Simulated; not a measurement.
# InGaN₂: a line through a two-coordinate scan, part 2 of 2

Aim: follow the energy of InGaN2 (P3m1, No. 156; 8 atoms in the cell) along one coordinate, opening across the cut, with the other held at slide along a1 + 0 a2 (3.396 Å) = 0.333.

DFT PBE, scalar-relativistic, plane waves, PAW.

## 7. Point (0.333, 0.40 Å)

input.yaml

```yaml
crystal:
  lattice:
    - [-3.396401974, 0.0, 0.0]
    - [-1.698200987, -2.941370391, 0.0]
    - [-1.1321339913, 0.0, 11.5221139203]
  atoms:
    - { symbol: In, position: [-0.0317669076, 0.0, 0.0953007227] }
    - { symbol: In, position: [-0.1926475989, 0.0, 0.5779427968] }
    - { symbol: Ga, position: [0.3939386423, 0.6666666667, 0.818184073] }
    - { symbol: Ga, position: [0.5548193337, 0.6666666667, 0.335541999] }
    - { symbol: "N", position: [0.4502404964, 0.6666666667, 0.6492785107] }
    - { symbol: "N", position: [0.6111211878, 0.6666666667, 0.1666364366] }
    - { symbol: "N", position: [-0.2899817736, 0.0, 0.8699453209] }
    - { symbol: "N", position: [-0.1291010823, 0.0, 0.3873032469] }
basis:
  ecutwfc: 520.0
kpoints:
  mp_grid: { grid: [11, 11, 3] }
hamiltonian:
  xc: pbe
  pseudopotentials: { kind: paw, paw: { folder: soft_1 } }
scf:
  occupations: { method: gaussian, width: 0.03 }
output:
  forces: true
  stress: true
  eigenvalues: true
  write_density: true
  write_potential: true
  elf: true
  volumetric_format: npy
```

The run is started by

```
dft run input.yaml --threads 2 --pin off --max-ram 4096MiB --backend cpu --events-out ev --progress --plain --runs-dir out
```

Standard output:

```text
Warning: RAYON_NUM_THREADS=2 ignored (pool sized by the plan → 2); use --threads N
Engine: dft, aarch64-unknown-linux-gnu
Pseudopotentials: kind: paw
Pseudopotential: In, paw, valence charge 13, recommended cutoff 420 eV (normal), <dir>
Pseudopotential: Ga, paw, valence charge 13, recommended cutoff 420 eV (normal), <dir>
Pseudopotential: N, paw, valence charge 5, recommended cutoff 420 eV (normal), <dir>
Functional definition: PBE
  parameter kappa = 0.804
  parameter beta = 0.06672455060314922
  exchange = pbe_x(kappa = kappa, mu = beta*pi^2/3)
  correlation = pbe_c(beta = beta)
Crystal: 8 atoms, lattice volume = 115.107 Å³
Basis set: ecut = 520 eV, 3109 PW (Γ), exchange–correlation on 54×54×180 points (8 copies of the dense FFT grid, shifted against one another)
Bands: 44, of which v1, the nominal top of the filled ones, is band 36 counted from 1 (35 counted from 0)
Symmetry: 1 space group operations
Space group: P1 (ITA 1), of the structure as read, at distance tolerance 4.9e-5 Å
k-points: 182 of 363 (time reversal used)
Non-local potential: In, projectors of the file, l = 0: 2, l = 1: 2, l = 2: 2, l = 3: 1
Non-local potential: Ga, projectors of the file, l = 0: 2, l = 1: 2, l = 2: 3, l = 3: 1
Non-local potential: N, projectors of the file, l = 0: 2, l = 1: 2, l = 2: 1
PAW form: soft (Blöchl's): semilocal exchange-correlation on the pseudo side does not see the compensation charge
PAW one-centre angular grid: In, 590 points (default); XC on 64 Gauss nodes
PAW one-centre angular grid: Ga, 590 points (default); XC on 64 Gauss nodes
PAW one-centre angular grid: N, 110 points (default); XC on 64 Gauss nodes
Initial density: superposition of atomic densities (chi_scale 0.1, normalization cell, long waves kept (reshape's long-wave potential 0.16 eV rms))
Initial wavefunctions: pseudopotential atomic-orbital guess
Functional: x = pbe(κ = 0.804, μ = 0.2195149727645171), c = pbe(β = 0.06672455060314922)
SCF iter   1: F=—  HF=-20299.900785 eV  |F-HF|=—  |Δ(HF+E_count)|=         —  Δρ=8.39e-2  dr2=9.03e0  ethr=3.10e-3  ⟨swp⟩=6.1  Hψ=29876  notcnv=0
preconditioner: auto → Resta (q_TF=auto, 2.523 Å⁻¹)  ε∞=4.7  [insulator: Δε(μ)=0.385 eV  Ē_g=15.330 eV  σ=0.030 eV  W_gap=1.00  n_scr=38 (ndim 8)  ℏωp=29.4 eV  f_vac=0.000  D(μ)=0.00/eV (n_scr^D=0)  ε∞_Penn≈4.7]
SCF iter   2: F=—  HF=-20298.131672 eV  |F-HF|=—  |Δ(HF+E_count)|=    1.77e0  Δρ=4.02e-2  dr2=1.95e0  ethr=3.10e-3  ⟨swp⟩=2.3  Hψ=12197  notcnv=0  defer=551
SCF iter   3: F=—  HF=-20297.695854 eV  |F-HF|=—  |Δ(HF+E_count)|=   4.36e-1  Δρ=7.74e-3  dr2=6.19e-2  ethr=2.71e-3  ⟨swp⟩=2.0  Hψ=10542  notcnv=0  defer=551
SCF iter   4: F=—  HF=-20297.701510 eV  |F-HF|=—  |Δ(HF+E_count)|=   5.66e-3  Δρ=3.20e-3  dr2=7.54e-3  ethr=8.59e-5  ⟨swp⟩=2.3  Hψ=16746  notcnv=0  defer=543
SCF iter   5: F=—  HF=-20297.698620 eV  |F-HF|=—  |Δ(HF+E_count)|=   2.89e-3  Δρ=1.03e-3  dr2=1.49e-3  ethr=1.05e-5  ⟨swp⟩=2.0  Hψ=14930  notcnv=0  defer=543
SCF iter   6: F=—  HF=-20297.699756 eV  |F-HF|=—  |Δ(HF+E_count)|=   1.14e-3  Δρ=2.76e-4  dr2=1.19e-4  ethr=2.06e-6  ⟨swp⟩=2.0  Hψ=14490  notcnv=0  defer=543
SCF iter   7: F=—  HF=-20297.699872 eV  |F-HF|=—  |Δ(HF+E_count)|=   1.16e-4  Δρ=7.66e-5  dr2=7.36e-6  ethr=1.65e-7  ⟨swp⟩=2.0  Hψ=12388  notcnv=0  defer=543
SCF iter   8: F=—  HF=-20297.699887 eV  |F-HF|=—  |Δ(HF+E_count)|=   1.48e-5  Δρ=2.11e-5  dr2=5.73e-7  ethr=1.02e-8  ⟨swp⟩=2.3  Hψ=13484  notcnv=0  defer=543
SCF iter   9: F=—  HF=-20297.699887 eV  |F-HF|=—  |Δ(HF+E_count)|=   6.17e-7  Δρ=1.16e-5  dr2=9.48e-8  ethr=1.39e-10  ⟨swp⟩=15.5  Hψ=70539  notcnv=0
SCF iter  10: F=-20297.699887 eV  HF=-20297.699887 eV  |F-HF|=7.34e-9  |Δ(HF+E_count)|=   8.57e-8  Δρ=3.93e-6  dr2=1.46e-8  ethr=1.32e-10  ⟨swp⟩=8.1  Hψ=53574  notcnv=0
SCF 1 converged in 10 iterations: F = -20297.699887 eV  dr2 = 1.46e-8
SCF converged after 10 iterations
Free energy (F): -20297.699887 eV
Harris-Foulkes:  -20297.699887 eV  (|F-HF|=7.34e-9)
Internal energy: -20297.699736 eV  (E = F + TS)
E sigma→0 (E₀):  -20297.699812 eV
Entropy (-TS):   -0.000151 eV (-0.019 meV/atom)
Fermi energy:    9.013063 eV
--- Per-component energies (eV) ---
  E_band       = -79.433368
  E_kinetic    = 1165.497248
  E_local      = -5617.142279  (includes V_loc(G=0)·N_el)
  E_nonlocal   = 618.270453
  E_hartree    = 2905.097065
  E_xc         = -643.340420
  E_vxc        = -583.628687  (∫ρ·V_xc dr)
  E_paw        = -12927.578373  (= ΣΔE_a)
  E_vpaw       = -1472.625326  (= ΣTr[D̂ρ^β])
  E_aug_tail   = -0.000238  (compensation charges beyond the density's cutoff)
  E_ewald      = -5798.503191
  E_smearing   = -0.000151  (= −TS)
  E_closure    = -0.000000  (closes the sum)
  Σ components = -20297.699887   (vs F -20297.699887, Δ=0.00e0)
--- Forces (eV/Å), atoms counted from 1 ---
  atom   1  In     0.46740721    -0.06439531    -1.10680992
  atom   2  In    -0.00962810     0.00423620     0.37538550
  atom   3  Ga     0.02194964     0.13148183     0.87452825
  atom   4  Ga     0.02927798     0.02128837     0.42232902
  atom   5  N     -0.03594587    -0.01743497    -0.45560439
  atom   6  N      0.08704053     0.06361556    -0.37864973
  atom   7  N     -0.55975417    -0.14814127     0.61304883
  atom   8  N     -0.00035132     0.00934699    -0.34421067
  max |Σ_I F_I| component: 1.69e-5 eV/Å
--- Stress (GPa, compression-positive) ---
       -2.517736       0.281826       2.503534
        0.281826      -0.595400       0.287740
        2.503534       0.287740      -3.748963
  P = ⅓ Tr σ = -2.2874 GPa (-22.874 kbar)
--- Band table (eV; the first three rows and the last of 182) ---
  k-point 0: bands = ["-6.6957", "-6.2749", "-6.0142", "-5.2388", "-5.2097", "-5.1964", "-5.1746", "-5.1659", "-5.0728", "-5.0176", "-5.0157", "-4.8625", "-4.8251", "-4.5230", "-4.5219", "-4.4093", "-4.3380", "-4.3346", "-4.2005", "-4.1943", "-4.1329", "-4.1309", "-4.0275", "-2.9498", "2.5452", "4.4406", "5.5657", "7.4888", "7.4917", "8.1333", "8.1608", "8.3902", "8.4152", "8.5131", "8.6808", "8.9773", "9.0040", "11.1072", "11.5782", "12.1744", "14.1759", "15.8697", "17.3782", "17.4710"]
  k-point 1: bands = ["-6.6947", "-6.2747", "-6.0142", "-5.2269", "-5.2089", "-5.1955", "-5.1746", "-5.1658", "-5.0907", "-5.0176", "-5.0157", "-4.8628", "-4.8252", "-4.5230", "-4.5220", "-4.4890", "-4.3378", "-4.3346", "-4.2005", "-4.1940", "-4.1328", "-4.1308", "-3.8725", "-3.0372", "2.7808", "3.8644", "6.2790", "7.4771", "7.4918", "7.5106", "8.1445", "8.1560", "8.3969", "8.4289", "8.9757", "9.0001", "9.6360", "10.5918", "11.6645", "12.2559", "14.2863", "15.8051", "17.4342", "17.4728"]
  k-point 2: bands = ["-6.6909", "-6.2538", "-6.0117", "-5.2334", "-5.1911", "-5.1747", "-5.1613", "-5.1431", "-5.0506", "-5.0214", "-5.0136", "-4.8719", "-4.8259", "-4.5047", "-4.4991", "-4.3811", "-4.3293", "-4.2813", "-4.2114", "-4.1965", "-4.1333", "-4.1307", "-3.9491", "-2.8864", "2.6376", "4.4166", "5.5737", "6.9712", "7.3617", "7.5461", "7.8824", "8.0438", "8.1957", "8.3000", "8.6419", "8.9048", "9.5839", "11.3549", "12.0062", "12.5415", "14.3848", "15.8995", "16.6893", "17.3140"]
  k-point 181: bands = ["-6.7852", "-6.1163", "-6.1087", "-5.1977", "-5.1503", "-5.1135", "-5.0861", "-5.0371", "-5.0112", "-4.9610", "-4.8007", "-4.7222", "-4.5242", "-4.4018", "-4.3589", "-4.2572", "-4.2352", "-4.2252", "-4.1540", "-4.0733", "-3.2464", "-2.8644", "-2.5731", "-2.1588", "2.4884", "2.9700", "3.5086", "3.9156", "5.2909", "5.8457", "6.2111", "6.7410", "6.8549", "7.1847", "7.6725", "8.2392", "10.9246", "12.4350", "13.0683", "13.6548", "14.1185", "14.7443", "15.6543", "16.5156"]
```

Run time: 3.3 min. Hardware: 2 threads of Arm Neoverse N1, shared host; peak memory 1 GiB.

Density in a lattice plane of the grid's cell (edges 3.40 and 11.58 Å, at 0.000 of the third edge), which holds In and N.

Ten even steps from '0' (0.06 e/Å³) to '9' (10.09 e/Å³):
```
00000000
00000221
00000231
00000000
00000000
00000000
00000010
10000276
20000266
00000000
00000001
20000023
10000012
00000000
00000000
00000000
20000002
94000017
42000003
00000000
```
Columns run along the first of these edges and rows up along the second, over one cell in 8 and 20 even steps from the bottom left corner. Atoms in the plane (fractional): In at (0.97, 0.10), In at (0.81, 0.58), N at (0.71, 0.87), N at (0.87, 0.39).

ELF in the same plane.

Values, 12 rows by 6 columns:
```
0.46 0.12 0.29 0.78 0.80 0.80
0.58 0.19 0.22 0.72 0.66 0.78
0.11 0.16 0.16 0.10 0.12 0.14
0.17 0.52 0.59 0.27 0.19 0.22
0.16 0.22 0.38 0.20 0.06 0.00
0.18 0.13 0.05 0.13 0.18 0.19
0.78 0.52 0.14 0.33 0.77 0.55
0.80 0.46 0.20 0.21 0.65 0.78
0.05 0.08 0.20 0.20 0.08 0.05
0.24 0.18 0.53 0.62 0.24 0.23
0.00 0.17 0.19 0.23 0.19 0.06
0.17 0.16 0.09 0.15 0.24 0.16
```
Columns run along the first of these edges and rows up along the second, over one cell in 6 and 12 even steps from the bottom left corner. Atoms in the plane (fractional): In at (0.97, 0.10), In at (0.81, 0.58), N at (0.71, 0.87), N at (0.87, 0.39).

Both are smooth fields of the valence electrons: close to the nuclei they are not physical.

The highest ELF values outside the cores: 0.86 on the N–Ga line, 0.7 Å from N; 0.84 on the N–In line, 0.7 Å from N; 0.84 beside N, off the lines to its neighbours, 0.7 Å from N.

That is 1.51 J/m² from the zero.

## 8. Point (0.333, 1.00 Å)

input.yaml

```yaml
crystal:
  lattice:
    - [-3.396401974, 0.0, 0.0]
    - [-1.698200987, -2.941370391, 0.0]
    - [-1.1321339913, 0.0, 12.1221139203]
  atoms:
    - { symbol: In, position: [-0.0301945626, 0.0, 0.0905836879] }
    - { symbol: In, position: [-0.1831122522, 0.0, 0.5493367566] }
    - { symbol: Ga, position: [0.4074376752, 0.6666666667, 0.7776869743] }
    - { symbol: Ga, position: [0.5603553648, 0.6666666667, 0.3189339056] }
    - { symbol: "N", position: [0.4609527949, 0.6666666667, 0.6171416154] }
    - { symbol: "N", position: [0.6138704844, 0.6666666667, 0.1583885467] }
    - { symbol: "N", position: [-0.2756287437, 0.0, 0.8268862311] }
    - { symbol: "N", position: [-0.1227110541, 0.0, 0.3681331624] }
basis:
  ecutwfc: 520.0
kpoints:
  mp_grid: { grid: [11, 11, 3] }
hamiltonian:
  xc: pbe
  pseudopotentials: { kind: paw, paw: { folder: soft_1 } }
scf:
  occupations: { method: gaussian, width: 0.03 }
output:
  forces: true
  stress: true
  eigenvalues: true
```

The run is started by

```
dft run input.yaml --threads 2 --pin off --max-ram 4096MiB --backend cpu --events-out ev --progress --plain --runs-dir out
```

Standard output, shortened:

```text
Warning: RAYON_NUM_THREADS=2 ignored (pool sized by the plan → 2); use --threads N
[...]
[... 5 set-up lines as earlier in the session ...]
[...]
Crystal: 8 atoms, lattice volume = 121.101 Å³
Basis set: ecut = 520 eV, 3269 PW (Γ), exchange–correlation on 54×54×192 points (8 copies of the dense FFT grid, shifted against one another)
Bands: 44, of which v1, the nominal top of the filled ones, is band 36 counted from 1 (35 counted from 0)
[... 2 set-up lines as earlier in the session ...]
k-points: 182 of 363 (time reversal used)
[...]
SCF converged after 10 iterations
Free energy (F): -20296.956234 eV
[...]
E sigma→0 (E₀):  -20296.956010 eV
Entropy (-TS):   -0.000449 eV (-0.056 meV/atom)
Fermi energy:    8.597727 eV
[...]
--- Forces (eV/Å), atoms counted from 1 ---
  atom   1  In     0.21877512    -0.02792623    -0.89635570
  atom   2  In    -0.00518054     0.00083290     0.57530148
  atom   3  Ga     0.02970943     0.03678078     1.60658070
  atom   4  Ga     0.01357919     0.01090793     0.66798050
  atom   5  N     -0.02087804    -0.00499711    -0.71825855
  atom   6  N      0.04120913     0.02518963    -0.57992185
  atom   7  N     -0.27677466    -0.04589595    -0.10334974
  atom   8  N     -0.00043287     0.00509857    -0.55195327
[...]
--- Stress (GPa, compression-positive) ---
       -1.754944       0.163143       1.338163
        0.163143      -0.816139       0.155576
        1.338163       0.155576      -3.537395
  P = ⅓ Tr σ = -2.0362 GPa (-20.362 kbar)
--- Band table (eV; the first three rows and the last of 182) ---
[...]
```

Run time: 2.3 min. Hardware: 2 threads of Arm Neoverse N1, shared host; peak memory 1.1 GiB.

On the map this point reads 2.70 J/m².

## 9. The run at (0.333, 2.20 Å)

input.yaml

```yaml
crystal:
  lattice:
    - [-3.396401974, 0.0, 0.0]
    - [-1.698200987, -2.941370391, 0.0]
    - [-1.1321339913, 0.0, 13.3221139203]
  atoms:
    - { symbol: In, position: [-0.0274747634, 0.0, 0.0824242902] }
    - { symbol: In, position: [-0.1666182705, 0.0, 0.4998548116] }
    - { symbol: Ga, position: [0.4307879327, 0.6666666667, 0.707636202] }
    - { symbol: Ga, position: [0.5699314398, 0.6666666667, 0.2902056806] }
    - { symbol: "N", position: [0.4794826354, 0.6666666667, 0.5615520938] }
    - { symbol: "N", position: [0.6186261425, 0.6666666667, 0.1441215724] }
    - { symbol: "N", position: [-0.2508012655, 0.0, 0.7524037966] }
    - { symbol: "N", position: [-0.1116577584, 0.0, 0.3349732752] }
basis:
  ecutwfc: 520.0
kpoints:
  mp_grid: { grid: [11, 11, 3] }
hamiltonian:
  xc: pbe
  pseudopotentials: { kind: paw, paw: { folder: soft_1 } }
scf:
  occupations: { method: gaussian, width: 0.03 }
output:
  forces: true
  stress: true
  eigenvalues: true
```

The run is started by

```
dft run input.yaml --threads 2 --pin off --max-ram 4096MiB --backend cpu --events-out ev --progress --plain --runs-dir out
```

Standard output, shortened:

```text
Warning: RAYON_NUM_THREADS=2 ignored (pool sized by the plan → 2); use --threads N
[...]
[... 5 set-up lines as earlier in the session ...]
[...]
Crystal: 8 atoms, lattice volume = 133.089 Å³
Basis set: ecut = 520 eV, 3587 PW (Γ), exchange–correlation on 54×54×200 points (8 copies of the dense FFT grid, shifted against one another)
Bands: 44, of which v1, the nominal top of the filled ones, is band 36 counted from 1 (35 counted from 0)
[... 1 set-up line as earlier in the session ...]
Space group: P1 (ITA 1), of the structure as read, at distance tolerance 5.1e-5 Å
k-points: 182 of 363 (time reversal used)
[...]
SCF converged after 14 iterations
Free energy (F): -20296.147686 eV
[...]
E sigma→0 (E₀):  -20296.146924 eV
Entropy (-TS):   -0.001524 eV (-0.190 meV/atom)
Fermi energy:    7.343085 eV
[...]
--- Forces (eV/Å), atoms counted from 1 ---
  atom   1  In     0.02366428    -0.00545302    -0.29198791
  atom   2  In    -0.00066660     0.00041504     0.59269785
  atom   3  Ga     0.00347579     0.00185300     1.86626519
  atom   4  Ga     0.00146485     0.00190021     0.73911094
  atom   5  N     -0.00191564    -0.00075818    -0.78439933
  atom   6  N      0.00453489     0.00372405    -0.49172753
  atom   7  N     -0.03091677    -0.00288467    -1.06833615
  atom   8  N      0.00036012     0.00120299    -0.56148854
[...]
--- Stress (GPa, compression-positive) ---
       -1.250593       0.020356       0.179304
        0.020356      -1.110136       0.022724
        0.179304       0.022724      -0.379083
  P = ⅓ Tr σ = -0.9133 GPa (-9.133 kbar)
--- Band table (eV; the first three rows and the last of 182) ---
[...]
```

Run time: 3.2 min. Hardware: 2 threads of Arm Neoverse N1, shared host; peak memory 1.1 GiB.

Energy on the map's scale: 4.00 J/m².

## 10. Results

The summary covers parts 1 to 2.

| opening across the cut (Å) | step | energy (J/m²) | slope (J/m² per Å) | pressure (GPa) | band gap on the k-mesh (eV) | largest force on an atom (eV/Å) |
| --- | --- | --- | --- | --- | --- | --- |
| −0.25 | 3 | 1.07 | −2.15 | 1.29 | 0.176 | 1.21 |
| 0.00 | 4 | 0.92 | 0.58 | −1.07 | 0.092 | 0.92 |
| 0.40 | 7 | 1.51 | 1.99 | −2.29 | 0.000 | 1.20 |
| 1.00 | 8 | 2.70 | 1.75 | −2.04 | 0.000 | 1.61 |
| 2.20 | 9 | 4.00 | 0.53 | −0.91 | 0.000 | 1.87 |

Energies count from the perfect crystal. Slopes come from the forces (and the stress, where the cell changes), not from differences of energies.

```
                                                                               run  outcome
step 5, run with hubbard.sites [{species: Ga, l: f, u_eff: 30.0}] (against step 4)  refused
```

**Reading.** The lowest point computed on the line is at 0.00 Å, 0.92 J/m² from the zero. Energies and slopes round the minimum, fitted together, put the minimum at −0.073 Å, with a curvature of about 9.1 J/m² per Å². The highest point computed, at 2.20 Å, lies 3.08 J/m² above the lowest. The gap on the mesh reads zero on part of the line; semilocal functionals close small gaps early. This is one cut through a surface in two coordinates; the map's lowest point lies off it. With the other coordinates free, the energies away from the reference would be the same or lower. The gap on the mesh closes on part of the grid. Spin polarisation is off in the runs that give these values; a magnetic solution could lie lower.

Spin-orbit coupling is left out, though the cell holds In; it can move the gap.
